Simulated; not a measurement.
# TlRh4: a trial structure relaxed, part 4 of 4

The task: take a trial cell of TlRh4 to zero force and stress.

DFT PBE, scalar-relativistic, plane waves, PAW.

### 6 Variant: mixing.algorithm msr1, mixing.beta 0.3, mixing.ndim 4

input.yaml reads:

```yaml
crystal:
  lattice:
    - [-2.968359803, 2.968359803, 2.968359803]
    - [2.968359803, -2.968359803, 2.968359803]
    - [2.968359803, 2.968359803, -2.968359803]
  atoms:
    - { symbol: Tl, position: [0.0, 0.0, 0.0] }
    - { symbol: Rh, position: [0.0, 0.5, 0.0], spin: 0.49 }
    - { symbol: Rh, position: [0.5, 0.5, 0.5], spin: 0.49 }
    - { symbol: Rh, position: [0.0, 0.0, 0.5], spin: 0.49 }
    - { symbol: Rh, position: [0.5, 0.0, 0.0], spin: 0.49 }
basis:
  ecutwfc: 420
kpoints:
  mp_grid: { grid: [10, 10, 10] }
hamiltonian:
  xc: pbe
scf:
  occupations: { method: gaussian, width: 0.1 }
  mixing: { algorithm: msr1, beta: 0.3, ndim: 4 }
output:
  forces: true
  eigenvalues: true
  stress: true
magnetization:
  spin_polarized: true
```

Run with:

```bash
$ dft run input.yaml --threads 1 --pin off --max-ram 2560MiB --backend cpu --events-out ev --progress --plain --runs-dir out
```

Standard output:

```text
Warning: RAYON_NUM_THREADS=1 ignored (pool sized by the plan → 1); use --threads N
Engine: dft, x86_64-unknown-linux-gnu
Pseudopotentials: kind: paw
Pseudopotential: Tl, paw, valence charge 13, recommended cutoff 420 eV (normal), Tl.paw
Pseudopotential: Rh, paw, valence charge 17, recommended cutoff 420 eV (normal), Rh.paw
Functional definition: PBE
  parameter kappa = 0.804
  parameter beta = 0.06672455060314922
  exchange = pbe_x(kappa = kappa, mu = beta*pi^2/3)
  correlation = pbe_c(beta = beta)
Crystal: 5 atoms, lattice volume = 104.619 Å³
Basis set: ecut = 420 eV, 2093 PW (Γ), exchange–correlation on 72×72×72 points (8 copies of the dense FFT grid, shifted against one another)
Bands: 50, of which v1, the nominal top of the filled ones, is band 41 counted from 1 (40 counted from 0)
Symmetry: 48 space group operations
Space group: Im-3m (ITA 229), of the structure as read, at distance tolerance 4.7e-5 Å
Magnetic group: BNS 229.140 (UNI 1642), of the structure as read, at distance tolerance 4.7e-5 Å
k-points: 47 of 1000
Non-local potential: Tl, projectors of the file, l = 0: 2, l = 1: 2, l = 2: 2, l = 3: 1
Non-local potential: Rh, projectors of the file, l = 0: 3, l = 1: 2, l = 2: 2, l = 3: 1
PAW form: soft (Blöchl's): semilocal exchange-correlation on the pseudo side does not see the compensation charge
PAW one-centre angular grid: Tl, 590 points (default); XC on 64 Gauss nodes
PAW one-centre angular grid: Rh, 590 points (default); XC on 64 Gauss nodes
Initial density: superposition of atomic densities (chi_scale 0.1, normalization cell, long waves kept (reshape's long-wave potential 0.00 eV rms))
Starting moments: Σ|m| = 1.96 μB on 4 of 5 sites
Initial wavefunctions: pseudopotential atomic-orbital guess
Functional: x = pbe(κ = 0.804, μ = 0.2195149727645171), c = pbe(β = 0.06672455060314922)
SCF iter   1: F=—  HF=-37051.400192 eV  |F-HF|=—  |Δ(HF+E_count)|=         —  Δρ=4.37e-2 (↑4.37e-2 ↓3.92e-2)  dr2=8.43e0  dr2_m=4.23e-2  M=1.588 μB ∫|m|=1.597 μB  β_m=0.30  ethr=3.10e-3  ⟨swp⟩=6.0  Hψ=16083  notcnv=0  defer=16
Mixer restart at iter 1: flushing history
preconditioner: auto → Kerker (q_TF=auto, 2.614 Å⁻¹)  [metal: Δε(μ)=0.003 eV  Ē_g=7.848 eV  σ=0.100 eV  W_gap=0.02  n_scr=42 (ndim 4)  ℏωp=25.4 eV  f_vac=0.009  D(μ)=11.66/eV (n_scr^D=176)]
spin=Collinear: Kerker preconditioning applied to the charge; magnetization (m = ρ↑ − ρ↓) channel mixes plain (no charge-response kernel on spin).
SCF iter   2: F=—  HF=-37049.519355 eV  |F-HF|=—  |Δ(HF+E_count)|=    1.88e0  Δρ=2.57e-2 (↑2.20e-2 ↓2.57e-2)  dr2=2.79e0  dr2_m=4.82e-2  M=1.980 μB ∫|m|=1.995 μB  β_m=0.47  ethr=3.10e-3  ⟨swp⟩=2.0  Hψ=7584  notcnv=0  defer=188
SCF iter   3: F=—  HF=-37048.792856 eV  |F-HF|=—  |Δ(HF+E_count)|=   7.26e-1  Δρ=1.21e-2 (↑1.21e-2 ↓8.67e-3)  dr2=1.52e-1  dr2_m=6.72e-2  M=2.565 μB ∫|m|=2.602 μB  β_m=0.74  ethr=3.10e-3  ⟨swp⟩=2.0  Hψ=7154  notcnv=0  defer=189
SCF iter   4: F=—  HF=-37048.834702 eV  |F-HF|=—  |Δ(HF+E_count)|=   4.18e-2  Δρ=1.91e-3 (↑1.52e-3 ↓1.91e-3)  dr2=6.75e-3  dr2_m=1.37e-3  M=2.800 μB ∫|m|=2.864 μB  β_m=0.87  ethr=1.87e-4  ⟨swp⟩=2.2  Hψ=9112  notcnv=0  defer=205
SCF iter   5: F=—  HF=-37048.833328 eV  |F-HF|=—  |Δ(HF+E_count)|=   1.37e-3  Δρ=6.84e-4 (↑6.84e-4 ↓6.56e-4)  dr2=1.84e-3  dr2_m=1.39e-4  M=2.830 μB ∫|m|=2.899 μB  β_m=0.93  ethr=8.33e-6  ⟨swp⟩=2.4  Hψ=8299  notcnv=0  defer=205
SCF iter   6: F=—  HF=-37048.833122 eV  |F-HF|=—  |Δ(HF+E_count)|=   2.06e-4  Δρ=2.10e-4 (↑1.76e-4 ↓2.10e-4)  dr2=2.11e-4  dr2_m=5.72e-6  M=2.837 μB ∫|m|=2.908 μB  β_m=0.97  ethr=2.27e-6  ⟨swp⟩=2.0  Hψ=6144  notcnv=0  defer=205
SCF iter   7: F=—  HF=-37048.833142 eV  |F-HF|=—  |Δ(HF+E_count)|=   2.01e-5  Δρ=8.52e-5 (↑7.96e-5 ↓8.52e-5)  dr2=2.80e-5  dr2_m=1.02e-6  M=2.839 μB ∫|m|=2.910 μB  β_m=0.98  ethr=2.61e-7  ⟨swp⟩=2.1  Hψ=5705  notcnv=0  defer=205
SCF iter   8: F=—  HF=-37048.833157 eV  |F-HF|=—  |Δ(HF+E_count)|=   1.47e-5  Δρ=3.25e-5 (↑1.93e-5 ↓3.25e-5)  dr2=9.91e-7  dr2_m=1.92e-7  M=2.837 μB ∫|m|=2.909 μB  β_m=0.99  ethr=3.45e-8  ⟨swp⟩=2.0  Hψ=6321  notcnv=0  defer=205
SCF iter   9: F=—  HF=-37048.833158 eV  |F-HF|=—  |Δ(HF+E_count)|=   1.20e-6  Δρ=1.29e-5 (↑4.61e-6 ↓1.29e-5)  dr2=2.38e-7  dr2_m=4.10e-8  M=2.837 μB ∫|m|=2.908 μB  β_m=1.00  ethr=1.22e-9  ⟨swp⟩=2.7  Hψ=8709  notcnv=0  defer=205
SCF iter  10: F=—  HF=-37048.833158 eV  |F-HF|=—  |Δ(HF+E_count)|=   1.37e-7  Δρ=3.07e-6 (↑2.37e-6 ↓3.07e-6)  dr2=1.50e-8  dr2_m=4.53e-10  M=2.836 μB ∫|m|=2.908 μB  β_m=1.00  ethr=2.94e-10  ⟨swp⟩=2.2  Hψ=6991  notcnv=0  defer=205
SCF iter  11: F=-37048.833158 eV  HF=-37048.833158 eV  |F-HF|=9.09e-10  |Δ(HF+E_count)|=   7.35e-9  Δρ=1.09e-6 (↑6.60e-7 ↓1.09e-6)  dr2=2.25e-9  dr2_m=1.28e-10  M=2.836 μB ∫|m|=2.908 μB  ethr=1.85e-11  ⟨swp⟩=7.3  Hψ=15359  notcnv=0
SCF 1 converged in 11 iterations: F = -37048.833158 eV  dr2 = 2.25e-9
SCF converged after 11 iterations
Magnetization: 2.8365 μB (41.9182 up, 39.0818 down)
Absolute magnetization: 2.9085 μB (∫|ρ↑−ρ↓|, with the PAW one-centre terms)
Spin contamination: 0.0155 ħ² per cell (⟨S²⟩ above its minimum at these occupations)
Per-site moments (μB) at R_I (Å): [(0.010146084403851879, 1.060403436250361), (0.6572124313011307, 1.060403436250361), (0.65721243130113, 1.060403436250361), (0.6572124313011302, 1.060403436250361), (0.6572124313011297, 1.060403436250361)]
Free energy (F): -37048.833158 eV
Harris-Foulkes:  -37048.833158 eV  (|F-HF|=9.09e-10)
Internal energy: -37048.778609 eV  (E = F + TS)
E sigma→0 (E₀):  -37048.805884 eV
Entropy (-TS):   -0.054549 eV (-10.910 meV/atom)
Fermi energy:    12.868193 eV
--- Per-component energies (eV) ---
  E_band       = -857.127864
  E_kinetic    = 2629.982889
  E_local      = -9855.418760  (includes V_loc(G=0)·N_el)
  E_nonlocal   = 1753.597437
  E_hartree    = 3617.287450
  E_xc         = -1109.478017
  E_vxc        = -1244.557067  (∫ρ·V_xc dr)
  E_paw        = -24523.619038  (= ΣΔE_a)
  E_vpaw       = -1375.309018  (= ΣTr[D̂ρ^β])
  E_aug_tail   = 0.003586  (compensation charges beyond the density's cutoff)
  E_ewald      = -9561.134156
  E_smearing   = -0.054549  (= −TS)
  E_closure    = 0.000000  (closes the sum)
  Σ components = -37048.833158   (vs F -37048.833158, Δ=0.00e0)
--- Forces (eV/Å), atoms counted from 1 ---
  atom   1  Tl    -0.00000000     0.00000000    -0.00000000
  atom   2  Rh     0.00000000    -0.00000000     0.00000000
  atom   3  Rh     0.00000000    -0.00000000     0.00000000
  atom   4  Rh     0.00000000     0.00000000     0.00000000
  atom   5  Rh     0.00000000    -0.00000000    -0.00000000
  max |Σ_I F_I| component: 1.99e-28 eV/Å
--- Stress (GPa, compression-positive) ---
       -0.011395      -0.000000       0.000000
       -0.000000      -0.011395       0.000000
       -0.000000       0.000000      -0.011395
  P = ⅓ Tr σ = -0.0114 GPa (-0.114 kbar)
--- Band table (eV; the first three rows and the last of 94) ---
  k-point 0 ↑: bands = ["-64.9421", "-64.9218", "-64.9218", "-64.9218", "-32.9788", "-32.9788", "-32.9788", "-32.8891", "-32.8891", "-32.8891", "-32.8479", "-32.7864", "-32.7864", "-32.7864", "-32.7447", "-32.7447", "1.1182", "1.1182", "1.1182", "1.5199", "1.5199", "3.9774", "9.2826", "9.9927", "9.9927", "10.1074", "10.1074", "10.6712", "10.6712", "10.6712", "11.9391", "11.9391", "11.9391", "12.2150", "12.2150", "12.2150", "12.7450", "12.7450", "12.7450", "13.5279", "13.5279", "13.5279", "13.9112", "13.9112", "13.9112", "17.1769", "17.1769", "17.1769", "18.9500", "20.4161"]
  k-point 1 ↑: bands = ["-64.9416", "-64.9223", "-64.9218", "-64.9218", "-32.9783", "-32.9776", "-32.9755", "-32.8877", "-32.8876", "-32.8856", "-32.8508", "-32.7893", "-32.7892", "-32.7857", "-32.7481", "-32.7461", "1.1218", "1.1351", "1.1511", "1.5270", "1.5276", "4.0584", "9.3476", "10.0283", "10.0359", "10.1127", "10.1184", "10.6277", "10.7010", "10.7058", "11.8284", "11.8427", "11.9315", "11.9685", "12.0624", "12.1988", "12.6236", "12.6452", "12.7285", "13.1331", "13.2659", "13.4131", "13.8318", "14.2964", "14.3919", "16.8792", "17.1461", "17.3186", "19.1901", "20.6044"]
  k-point 2 ↑: bands = ["-64.9401", "-64.9237", "-64.9218", "-64.9218", "-32.9770", "-32.9746", "-32.9659", "-32.8833", "-32.8830", "-32.8752", "-32.8594", "-32.7976", "-32.7969", "-32.7835", "-32.7583", "-32.7503", "1.1312", "1.1775", "1.2391", "1.5461", "1.5478", "4.2944", "9.5232", "10.0710", "10.0926", "10.1573", "10.2124", "10.5123", "10.7280", "10.8079", "11.3614", "11.3648", "11.6125", "11.8954", "11.9947", "12.1700", "12.3930", "12.5163", "12.6083", "12.6805", "12.9986", "13.1283", "13.4965", "14.7566", "14.9759", "16.4571", "17.0838", "17.7239", "19.7137", "21.1839"]
  k-point 46 ↓: bands = ["-64.4240", "-64.4240", "-64.4240", "-64.4039", "-32.5954", "-32.4909", "-32.4909", "-32.4909", "-32.3277", "-32.3277", "-32.2431", "-32.2431", "-32.2431", "-32.1767", "-32.1767", "-32.1767", "1.5339", "1.5339", "1.5339", "1.6632", "1.6632", "6.5601", "8.7265", "8.7265", "8.7265", "10.3565", "10.3565", "10.3565", "10.7876", "10.7876", "10.7876", "11.8715", "11.8715", "11.8715", "12.3840", "12.3840", "12.3840", "12.6963", "13.4562", "13.4562", "13.8369", "13.8369", "14.0279", "14.0279", "15.7712", "15.7712", "15.7712", "21.2471", "21.2471", "21.2471"]
```

Run time: 24 s. Hardware: 1 thread of Intel Xeon Platinum 8488C (Sapphire Rapids), shared host; peak memory 0.66 GiB.

```tsv
run	ending	energy change	pressure (GPa)	gap (eV)	abs. moment (μB)	force (eV/Å)	cycles	time
step 5	converged	0	0.0	0.00	2.91	0.00	-	89 s
variant	converged	0.0 meV/atom	0.0	0.00	2.91	0.00	11	24 s
```

The changed mixing doesn't alter the result here (within 0.5 meV/atom).

### 7 Outcome

The summary covers parts 1 to 4. Changes of volume or cell count from the first structure of part 1.

| quantity | value |
| --- | --- |
| symmetry at the end (tolerance 0.05 Å) | space group Im-3m (No. 229) |
| conventional cell | a = 5.937 Å, b = 5.937 Å, c = 5.937 Å, α = 90.00°, β = 90.00°, γ = 90.00° |
| volume | 20.92 Å³/atom |
| energy over the elements | +1.38 eV/atom |
| gap on the mesh | none (metal) |
| total moment | 2.84 μB/cell |

What this shows: The symmetry goes from space group I-43m (No. 217) to space group Im-3m (No. 229), and the volume per atom grows by 5.8 % from the first guess. The formation energy is positive, so the separate elements lie lower. No finished test with a distortion of lower symmetry is shown, so the end may be a saddle point. Spin-orbit coupling is left out for Tl. Where forces pass 15 eV/Å atoms stand far too close, the PAW spheres overlap strongly and those numbers are rough. Other magnetic orders were not searched.
